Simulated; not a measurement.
# Al3GaN4: energy over two strains, part 3 of 3

A grid of calculations on Al3GaN4 (P-43m, No. 215; 8 atoms in the cell), to see where the energy is lowest and how it rises around there.

DFT PBE, scalar-relativistic, plane waves, PAW. The steps go on from the part before.

## (10) The run at (11.0 %, 0 %)

The input, input.yaml:

```yaml
crystal:
  lattice:
    - [4.4385856936, 0.2441222131, 0.2441222131]
    - [0.2441222131, 4.4385856936, 0.2441222131]
    - [0.2441222131, 0.2441222131, 4.4385856936]
  atoms:
    - { symbol: Al, position: [0.5, 0.5, 0.0] }
    - { symbol: Al, position: [0.5, 0.0, 0.5] }
    - { symbol: Al, position: [0.0, 0.5, 0.5] }
    - { symbol: Ga, position: [0.0, 0.0, 0.0] }
    - { symbol: "N", position: [0.7440500565, 0.7440500565, 0.2559499435] }
    - { symbol: "N", position: [0.7440500565, 0.2559499435, 0.7440500565] }
    - { symbol: "N", position: [0.2559499435, 0.7440500565, 0.7440500565] }
    - { symbol: "N", position: [0.2559499435, 0.2559499435, 0.2559499435] }
basis:
  ecutwfc: 520.0
kpoints:
  mp_grid: { grid: [6, 6, 6] }
hamiltonian:
  xc: pbe
scf:
  occupations: { method: gaussian, width: 0.05 }
output:
  forces: true
  stress: true
  eigenvalues: true
  write_density: true
  write_potential: true
  elf: true
  volumetric_format: npy
```

Launch:

```bash
$ dft run input.yaml --threads 2 --pin off --max-ram 4096MiB --backend cpu --events-out ev --progress --plain --runs-dir out
```

Log:

```text
Warning: RAYON_NUM_THREADS=2 ignored (pool sized by the plan → 2); use --threads N
Engine: dft, x86_64-unknown-linux-gnu
Pseudopotentials: kind: paw
Pseudopotential: Al, paw, valence charge 3, recommended cutoff 420 eV (normal), Al.paw
Pseudopotential: Ga, paw, valence charge 13, recommended cutoff 420 eV (normal), Ga.paw
Pseudopotential: N, paw, valence charge 5, recommended cutoff 420 eV (normal), N.paw
Functional definition: PBE
  parameter kappa = 0.804
  parameter beta = 0.06672455060314922
  exchange = pbe_x(kappa = kappa, mu = beta*pi^2/3)
  correlation = pbe_c(beta = beta)
Crystal: 8 atoms, lattice volume = 86.680 Å³
Basis set: ecut = 520 eV, 2327 PW (Γ), exchange–correlation on 72×72×72 points (8 copies of the dense FFT grid, shifted against one another)
Bands: 29, of which v1, the nominal top of the filled ones, is band 21 counted from 1 (20 counted from 0)
Symmetry: 6 space group operations
Space group: R3m (ITA 160), of the structure as read, at distance tolerance 4.4e-5 Å
k-points: 32 of 216 (time reversal used)
Non-local potential: Al, projectors of the file, l = 0: 2, l = 1: 2, l = 2: 1
Non-local potential: Ga, projectors of the file, l = 0: 2, l = 1: 2, l = 2: 3, l = 3: 1
Non-local potential: N, projectors of the file, l = 0: 2, l = 1: 2, l = 2: 1
PAW form: soft (Blöchl's): semilocal exchange-correlation on the pseudo side does not see the compensation charge
PAW one-centre angular grid: Al, 110 points (default); XC on 64 Gauss nodes
PAW one-centre angular grid: Ga, 590 points (default); XC on 64 Gauss nodes
PAW one-centre angular grid: N, 110 points (default); XC on 64 Gauss nodes
Initial density: superposition of atomic densities (neutral atoms: chi_scale 0, normalization atom), corrected by the library's trained network
Initial wavefunctions: pseudopotential atomic-orbital guess
Functional: x = pbe(κ = 0.804, μ = 0.2195149727645171), c = pbe(β = 0.06672455060314922)
SCF iter   1: F=—  HF=-6938.759523 eV  |F-HF|=—  |Δ(HF+E_count)|=         —  Δρ=2.62e-3  dr2=4.90e-3  ethr=1.77e-3  ⟨swp⟩=6.8  Hψ=4655  notcnv=0  defer=2
preconditioner: auto → Resta (q_TF=auto, 2.418 Å⁻¹)  ε∞=4.2  [insulator: Δε(μ)=2.229 eV  Ē_g=14.426 eV  σ=0.050 eV  W_gap=1.00  n_scr=20 (ndim 8)  ℏωp=25.8 eV  f_vac=0.000  D(μ)=0.00/eV (n_scr^D=0)  ε∞_Penn≈4.2]
SCF iter   2: F=—  HF=-6938.759056 eV  |F-HF|=—  |Δ(HF+E_count)|=   4.67e-4  Δρ=1.35e-3  dr2=1.45e-3  ethr=1.17e-5  ⟨swp⟩=2.3  Hψ=1712  notcnv=0  defer=5
SCF iter   3: F=—  HF=-6938.758843 eV  |F-HF|=—  |Δ(HF+E_count)|=   2.13e-4  Δρ=4.65e-4  dr2=2.04e-4  ethr=3.45e-6  ⟨swp⟩=2.6  Hψ=1506  notcnv=0  defer=5
SCF iter   4: F=—  HF=-6938.758801 eV  |F-HF|=—  |Δ(HF+E_count)|=   4.20e-5  Δρ=1.16e-4  dr2=9.67e-6  ethr=4.85e-7  ⟨swp⟩=2.0  Hψ=1197  notcnv=0  defer=5
SCF iter   5: F=—  HF=-6938.758794 eV  |F-HF|=—  |Δ(HF+E_count)|=   6.65e-6  Δρ=6.01e-5  dr2=2.70e-6  ethr=2.30e-8  ⟨swp⟩=2.0  Hψ=1450  notcnv=0  defer=5
SCF iter   6: F=—  HF=-6938.758794 eV  |F-HF|=—  |Δ(HF+E_count)|=   2.89e-7  Δρ=1.25e-5  dr2=1.16e-7  ethr=6.42e-9  ⟨swp⟩=2.0  Hψ=1469  notcnv=0  defer=5
SCF iter   7: F=-6938.758794 eV  HF=-6938.758794 eV  |F-HF|=2.36e-9  |Δ(HF+E_count)|=   2.72e-8  Δρ=4.88e-6  dr2=1.61e-8  ethr=2.38e-10  ⟨swp⟩=12.2  Hψ=5969  notcnv=0
SCF 1 converged in 7 iterations: F = -6938.758794 eV  dr2 = 1.61e-8
SCF converged after 7 iterations
Free energy (F): -6938.758794 eV
Harris-Foulkes:  -6938.758794 eV  (|F-HF|=2.36e-9)
Internal energy: -6938.758794 eV  (E = F + TS)
E sigma→0 (E₀):  -6938.758794 eV
Fermi energy:    8.908044 eV
--- Per-component energies (eV) ---
  E_band       = 20.952724
  E_kinetic    = 725.102607
  E_local      = -3100.785151  (includes V_loc(G=0)·N_el)
  E_nonlocal   = 642.331453
  E_hartree    = 1359.542384
  E_xc         = -434.047262
  E_vxc        = -457.607536  (∫ρ·V_xc dr)
  E_paw        = -3905.937820  (= ΣΔE_a)
  E_vpaw       = -507.177289  (= ΣTr[D̂ρ^β])
  E_aug_tail   = 0.000026  (compensation charges beyond the density's cutoff)
  E_ewald      = -2224.965030
  E_smearing   = -0.000000  (= −TS)
  E_closure    = 0.000000  (closes the sum)
  Σ components = -6938.758794   (vs F -6938.758794, Δ=0.00e0)
--- Forces (eV/Å), atoms counted from 1 ---
  atom   1  Al     0.33695998     0.33695998     0.36272817
  atom   2  Al     0.33695998     0.36272817     0.33695998
  atom   3  Al     0.36272817     0.33695998     0.33695998
  atom   4  Ga     0.38178312     0.38178312     0.38178312
  atom   5  N     -0.38063840    -0.38063840    -0.43515918
  atom   6  N     -0.38063840    -0.43515918    -0.38063840
  atom   7  N     -0.43515918    -0.38063840    -0.38063840
  atom   8  N     -0.22201326    -0.22201326    -0.22201326
  max |Σ_I F_I| component: 1.80e-5 eV/Å
--- Stress (GPa, compression-positive) ---
        7.861803     -19.746450     -19.746450
      -19.746450       7.861803     -19.746450
      -19.746450     -19.746450       7.861803
  P = ⅓ Tr σ = 7.8618 GPa (78.618 kbar)
--- Band table (eV; the first three rows and the last of 32) ---
  k-point 0: bands = ["-7.6832", "-6.1967", "-6.1967", "-5.7212", "-5.3093", "-5.3093", "-4.5528", "-4.1395", "-4.1395", "1.8058", "2.6780", "2.6780", "5.0546", "5.0546", "5.0955", "6.1543", "6.1746", "6.1746", "6.8425", "7.8032", "7.8032", "10.0121", "10.5131", "10.8037", "10.8037", "14.8619", "16.5109", "16.5109", "17.8573"]
  k-point 1: bands = ["-7.5602", "-6.2266", "-6.2027", "-5.7462", "-5.3080", "-5.3051", "-4.6334", "-4.2534", "-4.1190", "2.0332", "2.8137", "2.9134", "4.8525", "4.8572", "5.1529", "5.8018", "5.8327", "6.2632", "6.4808", "7.3494", "7.6988", "10.6625", "11.0171", "11.2719", "11.3689", "15.2368", "16.7651", "16.9150", "18.0140"]
  k-point 2: bands = ["-7.2212", "-6.3598", "-6.2144", "-5.8187", "-5.3053", "-5.2924", "-4.9444", "-4.3065", "-4.0777", "2.5549", "3.1773", "3.5525", "4.4043", "4.4999", "5.0766", "5.1584", "5.4099", "5.6381", "6.5281", "6.6347", "7.3931", "11.7669", "12.0090", "12.4891", "12.6330", "15.9120", "17.3234", "17.7610", "17.9876"]
  k-point 31: bands = ["-6.5846", "-6.4036", "-6.4036", "-5.5228", "-5.2785", "-5.2785", "-4.9279", "-4.3123", "-4.3123", "0.9076", "1.4201", "1.7528", "1.7528", "6.5281", "6.5281", "6.8045", "6.8274", "6.9746", "6.9746", "7.6128", "7.6128", "12.3542", "13.6554", "13.6554", "15.4294", "16.1025", "16.1025", "16.1030", "16.5520"]
```

It took 12 s on 2 threads of Intel Xeon at 2.50GHz (Skylake/Cascade Lake), shared host; peak memory 0.43 GiB.

The maps below are laid out on this run's own conventional cell (a, b, c = 5.932, 5.932, 8.534 Å).

Density in a lattice plane of the grid's cell (edges 5.93 and 8.53 Å, at 0.000 of the third edge), which holds Al and Ga and N.

Values in e/Å³, 12 rows by 8 columns:
```
 1.23  0.43  0.57  0.35  0.12  0.35  0.57  0.43
 0.09  0.13  0.24  0.15  0.08  0.15  0.24  0.13
 0.05  0.09  0.14  0.09  0.06  0.09  0.14  0.09
 0.09  0.23  0.43  0.20  0.09  0.20  0.43  0.23
 0.09  0.30  0.84  0.27  0.08  0.27  0.84  0.30
 0.05  0.13  0.29  0.12  0.05  0.12  0.29  0.13
 0.12  0.12  0.12  0.11  0.10  0.11  0.12  0.12
 1.29  0.54  0.16  0.46  1.02  0.46  0.16  0.54
 3.54  1.10  0.19  1.11  3.54  1.11  0.19  1.10
 0.98  0.32  0.09  0.38  1.28  0.38  0.09  0.32
 1.25  0.28  0.09  0.14  0.21  0.14  0.09  0.28
52.72  1.05  0.31  0.22  0.06  0.22  0.31  1.05
```
Columns run along the first of these edges and rows up along the second, over one cell in 8 and 12 even steps from the bottom left corner. Atoms in the plane (fractional): Al at (0.50, 0.00), Ga at (0.00, 0.00), N at (0.50, 0.25), N at (0.00, 0.26).

ELF in the same plane.

Ten even steps from '0' (0.00) to '9' (0.88):
```
0126886000688621
2236886202688632
1135664101466531
0013331000133310
0011111000111110
1135542101245531
0158985101589851
0159995101599951
0048984000489840
0025762000267520
0012321000123210
3322112232211223
7874137777731478
5896269868962698
0696269606962696
7884148878841488
7751027999720157
2221013787310122
0122221000122221
4023673000376320
```
Columns run along the first of these edges and rows up along the second, over one cell in 16 and 20 even steps from the bottom left corner. Atoms in the plane (fractional): Al at (0.50, 0.00), Ga at (0.00, 0.00), N at (0.50, 0.25), N at (0.00, 0.26).

Both are smooth fields of the valence electrons: close to the nuclei they are not physical.

The highest ELF values outside the cores: 0.89 on the N–Al line, 0.7 Å from N; 0.82 in the shell around N, 0.7 Å from N; 0.82 on the N–Ga line, 0.6 Å from N.

Energy on the map's scale: 224 meV/atom.

## (11) Point (0.0 %, 1 %)

Edit input.yaml of step 10 so:

```diff
@@ -2,5 +2,5 @@
   lattice:
-    - [4.4385856936, 0.2441222131, 0.2441222131]
-    - [0.2441222131, 4.4385856936, 0.2441222131]
-    - [0.2441222131, 0.2441222131, 4.4385856936]
+    - [4.4829715505, 0.0, 0.0]
+    - [0.0, 4.4829715505, 0.0]
+    - [0.0, 0.0, 4.4829715505]
   atoms:
@@ -26,5 +26 @@
   eigenvalues: true
-  write_density: true
-  write_potential: true
-  elf: true
-  volumetric_format: npy
```

Launch:

```bash
$ dft run input.yaml --threads 2 --pin off --max-ram 4096MiB --backend cpu --events-out ev --progress --plain --runs-dir out
```

Log, cut to the lines that bear on the results:

```text
Warning: RAYON_NUM_THREADS=2 ignored (pool sized by the plan → 2); use --threads N
[...]
[... 5 set-up lines as earlier in the session ...]
[...]
Crystal: 8 atoms, lattice volume = 90.094 Å³
[...]
  atom   5  N     -0.00097519    -0.00097519     0.00097519
  atom   6  N     -0.00097519     0.00097519    -0.00097519
  atom   7  N      0.00097519    -0.00097519    -0.00097519
  atom   8  N      0.00097519     0.00097519     0.00097519
[...]
--- Stress (GPa, compression-positive) ---
       -5.275984      -0.000000       0.000000
        0.000000      -5.275984      -0.000000
        0.000000      -0.000000      -5.275984
  P = ⅓ Tr σ = -5.2760 GPa (-52.760 kbar)
--- Band table (eV; the first three rows and the last of 20) ---
[... band rows left out ...]
[...]
```

It took 5.4 s on 2 threads of Intel Xeon at 2.50GHz (Skylake/Cascade Lake), shared host; peak memory 0.39 GiB.

Energy on the map's scale: 6 meV/atom.

## (12) The run at (−3.7 %, 0 %)

Edit input.yaml of step 11 so:

```diff
@@ -2,5 +2,5 @@
   lattice:
-    - [4.4829715505, 0.0, 0.0]
-    - [0.0, 4.4829715505, 0.0]
-    - [0.0, 0.0, 4.4829715505]
+    - [4.4385856936, -0.0814480475, -0.0814480475]
+    - [-0.0814480475, 4.4385856936, -0.0814480475]
+    - [-0.0814480475, -0.0814480475, 4.4385856936]
   atoms:
```

Launch:

```bash
$ dft run input.yaml --threads 2 --pin off --max-ram 4096MiB --backend cpu --events-out ev --progress --plain --runs-dir out
```

Log, cut to the lines that bear on the results:

```text
[...]
SCF converged after 6 iterations
Free energy (F): -6940.317421 eV
[...]
E sigma→0 (E₀):  -6940.317421 eV
Fermi energy:    9.068793 eV
[...]
--- Forces (eV/Å), atoms counted from 1 ---
  atom   1  Al    -0.35841141    -0.35841141    -0.41417267
  atom   2  Al    -0.35841141    -0.41417267    -0.35841141
  atom   3  Al    -0.41417267    -0.35841141    -0.35841141
[...]
  atom   6  N      0.37729904     0.43014631     0.37729904
  atom   7  N      0.43014631     0.37729904     0.37729904
  atom   8  N      0.33573577     0.33573577     0.33573577
[...]
--- Stress (GPa, compression-positive) ---
        1.026176       7.888302       7.888302
        7.888302       1.026176       7.888302
        7.888302       7.888302       1.026176
  P = ⅓ Tr σ = 1.0262 GPa (10.262 kbar)
--- Band table (eV; the first three rows and the last of 32) ---
[... band rows left out ...]
[...]
```

Wall time 8.3 s (2 threads of Intel Xeon at 2.50GHz (Skylake/Cascade Lake), shared host); peak memory 0.41 GiB.

Energy on the map's scale: 29 meV/atom.

## (13) The run at (−7.3 %, −2 %)

Edit input.yaml of step 12 so:

```diff
@@ -2,5 +2,5 @@
   lattice:
-    - [4.4385856936, -0.0814480475, -0.0814480475]
-    - [-0.0814480475, 4.4385856936, -0.0814480475]
-    - [-0.0814480475, -0.0814480475, 4.4385856936]
+    - [4.3498139797, -0.1626741657, -0.1626741657]
+    - [-0.1626741657, 4.3498139797, -0.1626741657]
+    - [-0.1626741657, -0.1626741657, 4.3498139797]
   atoms:
```

Launch:

```bash
$ dft run input.yaml --threads 2 --pin off --max-ram 4096MiB --backend cpu --events-out ev --progress --plain --runs-dir out
```

Log, cut to the lines that bear on the results:

```text
[...]
SCF converged after 6 iterations
Free energy (F): -6939.162501 eV
[...]
E sigma→0 (E₀):  -6939.162501 eV
Fermi energy:    9.928692 eV
[...]
--- Forces (eV/Å), atoms counted from 1 ---
  atom   1  Al    -1.25713026    -1.25713026    -1.41360366
  atom   2  Al    -1.25713026    -1.41360366    -1.25713026
  atom   3  Al    -1.41360366    -1.25713026    -1.25713026
[...]
  atom   6  N      1.29972245     1.44685228     1.29972245
  atom   7  N      1.44685228     1.29972245     1.29972245
  atom   8  N      1.23527041     1.23527041     1.23527041
[...]
--- Stress (GPa, compression-positive) ---
       18.080957      20.561014      20.561014
       20.561014      18.080957      20.561014
       20.561014      20.561014      18.080957
  P = ⅓ Tr σ = 18.0810 GPa (180.810 kbar)
--- Band table (eV; the first three rows and the last of 32) ---
[... band rows left out ...]
[...]
```

Run time: 8.1 s. Hardware: 2 threads of Intel Xeon at 2.50GHz (Skylake/Cascade Lake), shared host; peak memory 0.41 GiB.

Energy on the map's scale: 174 meV/atom.

## (14) The map

49 points were computed. Energies in meV/atom, from the relaxed crystal:

```csv
"equal normal strain along x, y and z (%) ↓, equal engineering shear yz, xz and xy (%) →",−11.0,−7.3,−3.7,0.0,3.7,7.3,11.0
3,274,141,70,47,68,125,217
2,271,125,46,22,44,107,208
1,279,119,32,6,30,99,210
0,300,125,29,0,27,103,224
−1,335,142,38,6,35,118,251
−2,384,174,60,25,57,147,292
−3,450,220,95,57,92,191,349
```

On the same grid, largest force on an atom (eV/Å):

```
equal normal strain along x, y and z (%) ↓, equal engineering shear yz, xz and xy (%) →  −11.0  −7.3  −3.7   0.0   3.7   7.3  11.0
                                                                                      3   2.20  1.07  0.38  0.01  0.16  0.16  0.21
                                                                                      2   2.56  1.28  0.47  0.01  0.23  0.30  0.25
                                                                                      1   2.96  1.51  0.57  0.00  0.31  0.45  0.46
                                                                                      0   3.40  1.76  0.69  0.00  0.40  0.61  0.69
                                                                                     −1   3.87  2.04  0.81  0.00  0.50  0.79  0.95
                                                                                     −2   4.40  2.35  0.94  0.00  0.61  1.00  1.23
                                                                                     −3   4.99  2.69  1.09  0.01  0.73  1.22  1.55
```

## (15) Results

What follows sums up all 3 parts. Changes of volume or cell count from the first structure of part 1.

| quantity | value |
| --- | --- |
| relaxed cell | a = 4.439 Å, b = 4.439 Å, c = 4.439 Å, α = 90.00°, β = 90.00°, γ = 90.00° |
| space group (0.01 Å) | P-43m (No. 215) |
| volume | 10.93 Å³/atom |
| lowest point | (0.0 %, 0 %), 0 meV/atom |
| highest computed point | (−11.0 %, −3 %), 450 meV/atom above the lowest |
| largest force on an atom (eV/Å) | 0.00 at (0.0 %, −1 %) to 4.99 at (−11.0 %, −3 %); 0.00 at the lowest point |
| time for all points | 7.6 min on 2 threads, shared host |

What this shows: The cell grew by 2.6 % in volume on relaxing. The lowest computed point is at (0.0 %, 0 %), which is the relaxed crystal itself. No other kind of well shows on this grid. The highest computed point, (−11.0 %, −3 %), lies 450 meV/atom above the lowest. Round the minimum the two coordinates are nearly uncoupled. The curvatures of the interpolated surface at the minimum, over the volume, give stiffnesses of about 610 and 1700 GPa for the two patterns (per unit amplitude as drawn, so not the usual moduli), with the ions clamped; on a grid this wide they are rough. With the other coordinates free, the energies away from the reference would be the same or lower.
